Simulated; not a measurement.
# TiPt3: stress in a strained cell

TiPt3 is deformed so: equal xx and yy strain of +1 %. What stress and forces result, by LAPW, PAW and all-electron datasets made for the crystal?

Program: an electronic-structure code. Level of theory: DFT PBEsol, scalar-relativistic. These are calculated values, not measurements.

## (1) The structure to begin with

It takes space group Pm-3m (No. 221, cubic). The conventional cell has a = 3.897 Å, b = 3.897 Å, c = 3.897 Å, α = 90.00°, β = 90.00°, γ = 90.00°. Around Ti (site symmetry m-3m) lie 12 Pt at 2.76 Å. Pt (site symmetry 4/mmm) has 4 Ti at 2.76 Å and 8 Pt at 2.76 Å as nearest neighbours.

Coordinates:

```cif
data_structure
_symmetry_space_group_name_H-M 'Pm-3m'
_symmetry_Int_Tables_number 221
_cell_length_a 3.8970
_cell_length_b 3.8970
_cell_length_c 3.8970
_cell_angle_alpha 90.000
_cell_angle_beta 90.000
_cell_angle_gamma 90.000
_cell_volume 59.18
loop_
_atom_site_label
_atom_site_type_symbol
_atom_site_symmetry_multiplicity
_atom_site_Wyckoff_symbol
_atom_site_fract_x
_atom_site_fract_y
_atom_site_fract_z
_atom_site_occupancy
Ti1 Ti 1 a 0.00000 0.00000 0.00000 1
Pt1 Pt 3 c 0.00000 0.50000 0.50000 1
```

The file gives the conventional cell by its symmetry; the runs use the cell typed in the input.

Atoms are numbered in the order of the input: Ti1, Pt2, Pt3, Pt4.

## (2) The deformed structure

Space group Pm-3m before, P4/mmm after.

## (3) Full-potential LAPW

input.yaml

```yaml
crystal:
  lattice:
    - [3.93597, 0.0, 0.0]
    - [0.0, 3.93597, 0.0]
    - [0.0, 0.0, 3.897]
  atoms:
    - { symbol: Ti, position: [0.0, 0.0, 0.0] }
    - { symbol: Pt, position: [0.0, 0.5, 0.5] }
    - { symbol: Pt, position: [0.5, 0.0, 0.5] }
    - { symbol: Pt, position: [0.5, 0.5, 0.0] }
kpoints:
  mp_grid: { grid: [9, 9, 9] }
  band_path:
    path:
      - [0.0, 0.0, 0.0]
      - [0.0, 0.5, 0.0]
      - [0.5, 0.5, 0.0]
      - [0.0, 0.0, 0.0]
      - [0.0, 0.0, 0.5]
      - [0.0, 0.5, 0.5]
      - [0.5, 0.5, 0.5]
      - [0.0, 0.0, 0.5]
      - [0.0, 0.5, 0.0]
    npoints: 5
scf:
  occupations: { method: fermi_dirac, width: 0.05 }
hamiltonian:
  xc: pbesol
  pseudopotentials: { kind: all_electron, lapw: { basis_error: 0.0005 } }
output:
  forces: true
  stress: true
  eigenvalues: true
```

Launch:

```sh
> dft run input.yaml --threads 1 --pin off --max-ram 4096MiB --backend cpu --events-out ev --progress --plain --runs-dir out
```

Standard output:

```text
LAPW: plane waves up to 8.743 Å⁻¹, error target 5.0e-4 eV per atom; small_component_spin mean_spin; Ti in spheres of 1.385 Å, 12 of its electrons in bands, Dirac shells []; Pt in spheres of 1.385 Å, 42 of its electrons in bands, Dirac shells []
Engine: dft
Pseudopotentials: kind: all_electron
Pseudopotential: Ti, LAPW, valence charge 12, Koelling and Harmon's equation, gaussian nucleus
Pseudopotential: Pt, LAPW, valence charge 42, Koelling and Harmon's equation, gaussian nucleus
Functional definition: PBEsol
  exchange = pbesol_x
  correlation = pbesol_c
Crystal: 4 atoms, lattice volume = 60.372 Å³
Basis set: ecut = 291.2630568622699 eV, 691 PW (Γ), exchange–correlation at level 2
Bands: 83, of which v1, the nominal top of the filled ones, is band 69 counted from 1 (68 counted from 0)
Symmetry: 16 space group operations
Space group: P4/mmm (ITA 123), of the structure as read, at distance tolerance 3.9e-5 Å
k-points: 75 of 729
Non-local potential: Ti, projectors of the file, none
Non-local potential: Pt, projectors of the file, none
Initial density: superposition of atomic densities (chi_scale 0.1, normalization cell, long waves kept (reshape's long-wave potential 0.00 eV rms))
Initial wavefunctions: plane waves of lowest kinetic energy (no species holds an atomic orbital)
Functional: x = pbesol(κ = 0.804, μ = 0.12345679012345678), c = pbesol(β = 0.046)
iter 1 solved again at ethr=4.20e-3 eV; its pass at ethr=1.00e-1 eV (dr2=5.79e0 eV) is discarded
SCF iter   1: F=—  HF=-1525668.095051 eV  |F-HF|=—  |Δ(HF+E_count)|=         —  Δρ=6.78e-2  dr2=5.80e0  ethr=4.20e-3  ⟨swp⟩=2.0  Hψ=38633  notcnv=0
preconditioner: auto → Kerker (q_TF=auto, 3.131 Å⁻¹)  [metal: Δε(μ)=0.004 eV  Ē_g=10.117 eV  σ=0.050 eV  W_gap=0.02  n_scr=26 (ndim 8)  ℏωp=27.9 eV  f_vac=0.000  D(μ)=5.67/eV (n_scr^D=80)]
SCF iter   2: F=—  HF=-1525669.777428 eV  |F-HF|=—  |Δ(HF+E_count)|=    1.68e0  Δρ=6.70e-2  dr2=6.15e0  ethr=4.20e-3  ⟨swp⟩=2.7  Hψ=18336  notcnv=0
SCF iter   3: F=—  HF=-1525665.915004 eV  |F-HF|=—  |Δ(HF+E_count)|=    3.86e0  Δρ=2.57e-2  dr2=7.37e-1  ethr=4.20e-3  ⟨swp⟩=2.0  Hψ=18225  notcnv=0
SCF iter   4: F=—  HF=-1525668.888418 eV  |F-HF|=—  |Δ(HF+E_count)|=    2.97e0  Δρ=1.35e-1  dr2=2.75e1  ethr=5.34e-4  ⟨swp⟩=3.0  Hψ=19650  notcnv=0  recentre
SCF iter   5: F=—  HF=-1525665.597457 eV  |F-HF|=—  |Δ(HF+E_count)|=    3.29e0  Δρ=1.47e-2  dr2=3.36e-1  ethr=5.34e-4  ⟨swp⟩=2.3  Hψ=18233  notcnv=0
SCF iter   6: F=—  HF=-1525665.594444 eV  |F-HF|=—  |Δ(HF+E_count)|=         —  Δρ=1.29e-2  dr2=2.67e-1  ethr=2.43e-4  ⟨swp⟩=2.0  Hψ=17278  notcnv=0
the basis was enlarged: its passes take 1.7 MiB over the memory plan, 1 of 1 planned eigensolver slots
SCF iter   7: F=—  HF=-1525665.583840 eV  |F-HF|=—  |Δ(HF+E_count)|=   1.06e-2  Δρ=1.09e-2  dr2=1.87e-1  ethr=1.93e-4  ⟨swp⟩=2.0  Hψ=17292  notcnv=0
SCF iter   8: F=—  HF=-1525665.559649 eV  |F-HF|=—  |Δ(HF+E_count)|=   2.42e-2  Δρ=6.76e-3  dr2=7.19e-2  ethr=1.36e-4  ⟨swp⟩=2.0  Hψ=17939  notcnv=0
iter 9 solved again at ethr=4.57e-6 eV; its pass at ethr=5.21e-5 eV (dr2=6.30e-3 eV) is discarded
SCF iter   9: F=—  HF=-1525665.544880 eV  |F-HF|=—  |Δ(HF+E_count)|=   1.48e-2  Δρ=2.29e-3  dr2=6.30e-3  ethr=4.57e-6  ⟨swp⟩=2.0  Hψ=30230  notcnv=0
SCF iter  10: F=—  HF=-1525665.543800 eV  |F-HF|=—  |Δ(HF+E_count)|=   1.08e-3  Δρ=1.27e-3  dr2=2.13e-3  ethr=4.57e-6  ⟨swp⟩=2.0  Hψ=18395  notcnv=0
SCF iter  11: F=—  HF=-1525665.543229 eV  |F-HF|=—  |Δ(HF+E_count)|=   5.71e-4  Δρ=5.17e-4  dr2=3.61e-4  ethr=1.54e-6  ⟨swp⟩=2.0  Hψ=18396  notcnv=0
SCF iter  12: F=—  HF=-1525665.543124 eV  |F-HF|=—  |Δ(HF+E_count)|=   1.05e-4  Δρ=1.07e-4  dr2=1.43e-5  ethr=2.62e-7  ⟨swp⟩=2.0  Hψ=18398  notcnv=0
SCF iter  13: F=—  HF=-1525665.543119 eV  |F-HF|=—  |Δ(HF+E_count)|=   4.32e-6  Δρ=2.42e-5  dr2=6.01e-7  ethr=1.04e-8  ⟨swp⟩=2.0  Hψ=18400  notcnv=0
SCF iter  14: F=-1525665.543119 eV  HF=-1525665.543119 eV  |F-HF|=2.89e-8  |Δ(HF+E_count)|=   2.78e-7  Δρ=9.70e-6  dr2=5.30e-8  ethr=4.35e-10  ⟨swp⟩=2.0  Hψ=18399  notcnv=0
SCF 1 converged in 14 iterations: F = -1525665.543119 eV  dr2 = 5.30e-8
NSCF: frozen V_eff on 41 k-points
SCF converged after 14 iterations
Free energy (F): -1525665.543119 eV
Harris-Foulkes:  -1525665.543119 eV  (|F-HF|=2.89e-8)
Internal energy: -1525665.531223 eV  (E = F + TS)
E sigma→0 (E₀):  -1525665.537171 eV
Entropy (-TS):   -0.011896 eV (-2.974 meV/atom)
Fermi energy:    26.114982 eV
--- Per-component energies (eV) ---
  E_band       = -10354.998372
  E_kinetic    = 1729462.728127
  E_xc         = -29782.699624
  E_electrostatic = -3225345.559726  (all electrons and nuclei)
  E_smearing   = -0.011896  (= −TS)
  E_closure    = 0.000000  (closes the sum)
  E_atoms      = -1525633.900241  (free atoms, spherical and without spin; not in F)
  Σ components = -1525665.543119   (vs F -1525665.543119, Δ=0.00e0)
  Basis errors (estimates in eV, not in F): energy 9.7e-5 per atom: plane waves 7.5e-5 (3.8e-5 summed), levels above the bands 2.9e-102, relativity 4.6e-9, radial functions 2.2e-5, core shells 1.1e-7; eigenvalues (radial functions only) 8.1e-7; not estimated: angular momenta, meshes, grids; target (lapw.basis_error) 5.0e-4; muffin-tin radii Ti 1.385 Å, Pt 1.385 Å
--- Forces (eV/Å), atoms counted from 1 ---
  atom   1  Ti     0.00000000    -0.00000000     0.00000000
  atom   2  Pt    -0.00000000    -0.00000000     0.00000000
  atom   3  Pt    -0.00000000     0.00000000     0.00000000
  atom   4  Pt     0.00000000     0.00000000     0.00000000
  max |Σ_I F_I| component: 4.92e-29 eV/Å
--- Stress (GPa, compression-positive) ---
       -5.105600      -0.000000      -0.000000
       -0.000000      -5.105600      -0.000000
       -0.000000      -0.000000      -3.478920
  P = ⅓ Tr σ = -4.5634 GPa (-45.634 kbar)
--- Band table (eV; the first three rows and the last of 75) ---
  k-point 0: bands = ["-277.5162", "-277.5162", "-277.5108", "-277.5108", "-277.5027", "-277.4983", "-277.4975", "-277.4975", "-277.4949", "-277.4949", "-277.4849", "-277.4849", "-277.4537", "-277.4537", "-277.4404", "-72.9245", "-72.8953", "-72.8851", "-41.4616", "-41.4613", "-41.4613", "-41.4611", "-41.4608", "-41.4595", "-41.4561", "-41.4561", "-41.4484", "-41.4480", "-41.4480", "-41.4452", "-41.4264", "-41.4258", "-41.4242", "-41.4242", "-41.4128", "-41.4128", "-41.4090", "-41.4090", "-41.3959", "-31.8240", "-27.2510", "-27.2510", "-27.2501", "-27.0772", "-27.0694", "-27.0694", "-26.9281", "-26.9281", "-26.9213", "-8.1494", "-8.1494", "-8.1466", "16.0025", "18.8422", "19.1893", "19.2087", "19.5036", "19.5063", "19.5063", "22.5313", "22.5313", "22.6252", "24.3951", "24.5126", "25.5876", "26.0771", "26.1617", "26.1617", "27.4601", "27.4848", "27.5752", "27.5752", "27.7721", "28.0716", "28.1250", "28.1250", "34.2022", "34.3650", "36.9606", "36.9606", "37.1189", "37.4513", "37.4513"]
  k-point 1: bands = ["-277.5162", "-277.5162", "-277.5108", "-277.5108", "-277.5027", "-277.4983", "-277.4975", "-277.4975", "-277.4949", "-277.4949", "-277.4849", "-277.4849", "-277.4537", "-277.4537", "-277.4404", "-72.9237", "-72.8953", "-72.8859", "-41.4616", "-41.4613", "-41.4613", "-41.4611", "-41.4608", "-41.4595", "-41.4561", "-41.4561", "-41.4484", "-41.4480", "-41.4480", "-41.4452", "-41.4264", "-41.4258", "-41.4242", "-41.4242", "-41.4128", "-41.4128", "-41.4090", "-41.4090", "-41.3959", "-31.8242", "-27.2454", "-27.2454", "-27.2409", "-27.0777", "-27.0705", "-27.0705", "-26.9327", "-26.9327", "-26.9310", "-8.1501", "-8.1500", "-8.1500", "16.1664", "18.9462", "19.2678", "19.3264", "19.5641", "19.6043", "19.6043", "22.5245", "22.5800", "22.5800", "24.3752", "24.4180", "25.4437", "25.4553", "25.4553", "26.0776", "26.8241", "27.3300", "27.3300", "27.3842", "27.5743", "28.0671", "28.9801", "28.9801", "33.9310", "34.8750", "37.0013", "37.0013", "37.0653", "37.4504", "37.6393"]
  k-point 2: bands = ["-277.5162", "-277.5162", "-277.5108", "-277.5108", "-277.5027", "-277.4983", "-277.4975", "-277.4975", "-277.4949", "-277.4949", "-277.4849", "-277.4849", "-277.4537", "-277.4537", "-277.4404", "-72.9216", "-72.8953", "-72.8880", "-41.4616", "-41.4613", "-41.4613", "-41.4611", "-41.4608", "-41.4595", "-41.4561", "-41.4561", "-41.4484", "-41.4480", "-41.4480", "-41.4452", "-41.4264", "-41.4258", "-41.4242", "-41.4242", "-41.4128", "-41.4128", "-41.4090", "-41.4090", "-41.3959", "-31.8248", "-27.2301", "-27.2301", "-27.2145", "-27.0788", "-27.0740", "-27.0740", "-26.9588", "-26.9448", "-26.9448", "-8.1591", "-8.1516", "-8.1516", "16.6408", "19.2258", "19.4204", "19.7182", "19.7366", "19.8950", "19.8950", "22.2520", "22.6915", "22.6915", "23.9869", "24.3486", "24.3486", "24.4632", "25.0284", "25.3175", "26.0787", "26.8475", "26.8475", "27.1940", "27.2559", "28.0564", "30.3972", "30.3972", "33.3660", "35.2014", "36.6139", "36.6139", "36.9559", "37.7123", "38.5951"]
  k-point 74: bands = ["-277.5162", "-277.5162", "-277.5108", "-277.5108", "-277.5027", "-277.4983", "-277.4975", "-277.4975", "-277.4949", "-277.4949", "-277.4849", "-277.4849", "-277.4537", "-277.4537", "-277.4404", "-72.9061", "-72.9054", "-72.8932", "-41.4616", "-41.4615", "-41.4614", "-41.4608", "-41.4601", "-41.4600", "-41.4572", "-41.4552", "-41.4484", "-41.4480", "-41.4480", "-41.4449", "-41.4263", "-41.4263", "-41.4255", "-41.4229", "-41.4127", "-41.4127", "-41.4096", "-41.4084", "-41.3959", "-31.8222", "-27.3213", "-27.2318", "-27.2316", "-27.2298", "-26.9742", "-26.9623", "-26.9614", "-26.9373", "-26.9193", "-8.1609", "-8.1600", "-8.1591", "18.7650", "18.8724", "18.8743", "19.2815", "21.6431", "21.7001", "21.8040", "22.3817", "22.5531", "22.5984", "23.0602", "23.1705", "24.5851", "24.6424", "24.6566", "25.2068", "25.6614", "26.2144", "26.2326", "27.2441", "27.2598", "27.6592", "27.7304", "27.7680", "31.6298", "31.6371", "32.0759", "35.1564", "40.0526", "40.0949", "40.0964"]
```

Wall time 1.7 min (1 thread of Intel Xeon 6975P-C (Granite Rapids), shared host); peak memory 1.2 GiB.

In short: pressure -4.56 GPa; no gap.

(Continued in part 2 of 2.)
